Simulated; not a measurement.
# Molecular dynamics of TaCuO$_{3}$

Input:

```yaml
accuracy: low
crystal:
  lattice:
    - [4.787548, -4.306005, 0.0]
    - [4.787548, 4.306005, 0.0]
    - [-0.027712, 0.0, 6.823192]
  atoms:
    - { symbol: Ta, position: [0.76624875, 0.75755281, 0.28425364] }
    - { symbol: Ta, position: [0.19186522, 0.78802717, 0.46556856] }
    - { symbol: Ta, position: [0.79347543, 0.22986824, 0.48119541] }
    - { symbol: Ta, position: [0.23350186, 0.24253838, 0.6963429] }
    - { symbol: Cu, position: [0.81296605, 0.75452341, 0.78896681] }
    - { symbol: Cu, position: [0.11381741, 0.85871402, -0.03448814] }
    - { symbol: Cu, position: [0.81189089, 0.17528191, -0.04505187] }
    - { symbol: Cu, position: [0.18822916, 0.20757827, 0.17638644] }
    - { symbol: O, position: [0.86576838, 0.87146266, 0.54429544] }
    - { symbol: O, position: [0.74498386, 0.67463042, 0.02573559] }
    - { symbol: O, position: [0.48232815, 0.78539731, 0.38559899] }
    - { symbol: O, position: [0.80021958, 0.51763482, 0.41850931] }
    - { symbol: O, position: [0.23869251, 0.93670495, 0.73874619] }
    - { symbol: O, position: [0.93426437, 0.28666683, 0.73372972] }
    - { symbol: O, position: [0.73511649, 0.10221451, 0.2310644] }
    - { symbol: O, position: [0.09732542, 0.75385539, 0.2181814] }
    - { symbol: O, position: [0.53053616, 0.23319927, 0.57071199] }
    - { symbol: O, position: [0.18337788, 0.53605064, 0.60035159] }
    - { symbol: O, position: [0.29295559, 0.32327463, 0.93240757] }
    - { symbol: O, position: [0.12854808, 0.12634605, 0.41992068] }
basis:
  ecutwfc: 420.0
kpoints:
  mp_grid: { grid: [2, 2, 1] }
hamiltonian:
  xc: pbe
scf:
  occupations: { method: fermi_dirac, width: 0.05 }
  lower_state_search: "off"
md:
  timestep: 1
  n_steps: 190
  ensemble: nvt_langevin
  temperature: 1440.0
  initial_velocities: maxwell_boltzmann
  seed: 164912
  friction: 0.005
```

Run as:

```bash
$ dft run input.yaml --threads 1 --pin off --max-ram 3072MiB --backend cpu --events-out ev --progress --plain --runs-dir out
```

It goes on from the last frame of an earlier run, with new velocities.

Output, in part (step lines):

```
md step     0: t =     0.00 fs  T =  1368.0 K  F+E_penalty+E_count = -73048.24284713 eV  E_kin = 3.536554 eV  (16 SCF iters)
md step     1: t =     1.00 fs  T =  1376.5 K  F+E_penalty+E_count = -73048.26336298 eV  E_kin = 3.558509 eV  (13 SCF iters)
md step     2: t =     2.00 fs  T =  1410.3 K  F+E_penalty+E_count = -73048.29162549 eV  E_kin = 3.645833 eV  (13 SCF iters)
md step     3: t =     3.00 fs  T =  1426.6 K  F+E_penalty+E_count = -73048.32412680 eV  E_kin = 3.688039 eV  (13 SCF iters)
md step     4: t =     4.00 fs  T =  1467.7 K  F+E_penalty+E_count = -73048.35756594 eV  E_kin = 3.794402 eV  (13 SCF iters)
md step     5: t =     5.00 fs  T =  1533.3 K  F+E_penalty+E_count = -73048.38836513 eV  E_kin = 3.963884 eV  (8 SCF iters)
md step     6: t =     6.00 fs  T =  1548.9 K  F+E_penalty+E_count = -73048.41331386 eV  E_kin = 4.004245 eV  (8 SCF iters)
md step     7: t =     7.00 fs  T =  1651.5 K  F+E_penalty+E_count = -73048.42863223 eV  E_kin = 4.269495 eV  (7 SCF iters)
[... lines left out ...]
md step   190: t =   190.00 fs  T =  1573.9 K  F+E_penalty+E_count = -73046.17291349 eV  E_kin = 4.068910 eV  (13 SCF iters)
```

The steps, from the saved trajectory:

| time (fs) | T (K) | potential energy less start (eV) |
| --- | --- | --- |
| 0.0 | 1368 | 0.000 |
| 6.0 | 1549 | -0.170 |
| 12.0 | 1619 | -0.044 |
| 18.0 | 1567 | 0.523 |
| 24.0 | 1350 | 0.895 |
| 30.0 | 1153 | 1.319 |
| 36.0 | 942 | 1.686 |
| 42.0 | 1163 | 1.521 |
| 48.0 | 1091 | 1.776 |
| 54.0 | 980 | 2.154 |
| 60.0 | 1135 | 1.849 |
| 66.0 | 1282 | 1.558 |
| 72.0 | 1257 | 1.572 |
| 78.0 | 1282 | 1.469 |
| 84.0 | 1733 | 1.024 |
| 90.0 | 1580 | 1.363 |
| 96.0 | 1544 | 1.399 |
| 102.0 | 1739 | 0.680 |
| 108.0 | 1961 | 0.453 |
| 114.0 | 1850 | 0.719 |
| 120.0 | 1721 | 1.130 |
| 126.0 | 1741 | 1.461 |
| 132.0 | 1768 | 1.791 |
| 138.0 | 1517 | 2.652 |
| 144.0 | 1388 | 3.181 |
| 150.0 | 1410 | 3.021 |
| 156.0 | 1539 | 2.612 |
| 162.0 | 1887 | 2.027 |
| 168.0 | 1732 | 1.830 |
| 174.0 | 1878 | 1.526 |
| 180.0 | 1617 | 1.838 |
| 186.0 | 1560 | 2.162 |

All steps were run. The mean temperature of the second half is 17 % above the set value. A run of 0.19 ps of so small a system gives no equilibrium averages. Limits of this set-up: coarse k mesh, low accuracy level.

Mean squared displacements from the first frame to the last, about the centre of mass: Ta 0.11 Å², Cu 0.27 Å², O 0.20 Å².

Last frame:

```xyz
20
Lattice="4.7875 -4.3060 0.0000 4.7875 4.3060 0.0000 -0.0277 0.0000 6.8232" Properties=species:S:1:pos:R:3
Ta 7.239 0.045 1.537
Ta 4.929 2.667 3.196
Ta 4.793 -2.491 3.257
Ta 2.568 0.219 5.010
Cu 8.147 -0.462 5.507
Cu 5.079 2.817 0.142
Cu 5.268 -3.227 -0.244
Cu 2.247 -0.045 1.412
O 8.176 0.132 3.755
O 6.648 0.204 -0.122
O 5.913 1.500 2.023
O 6.270 -1.294 2.390
O 5.721 3.158 5.143
O 5.973 -2.479 5.025
O 4.118 -2.917 1.542
O 4.095 3.071 1.449
O 3.605 -1.259 4.008
O 4.013 1.332 4.314
O 3.110 0.562 6.740
O 1.464 0.135 3.125
```

Run time: 17 min on 1 thread of AMD EPYC 7R13 Processor (Zen 3) (shared host), peak memory 0.74 GiB.
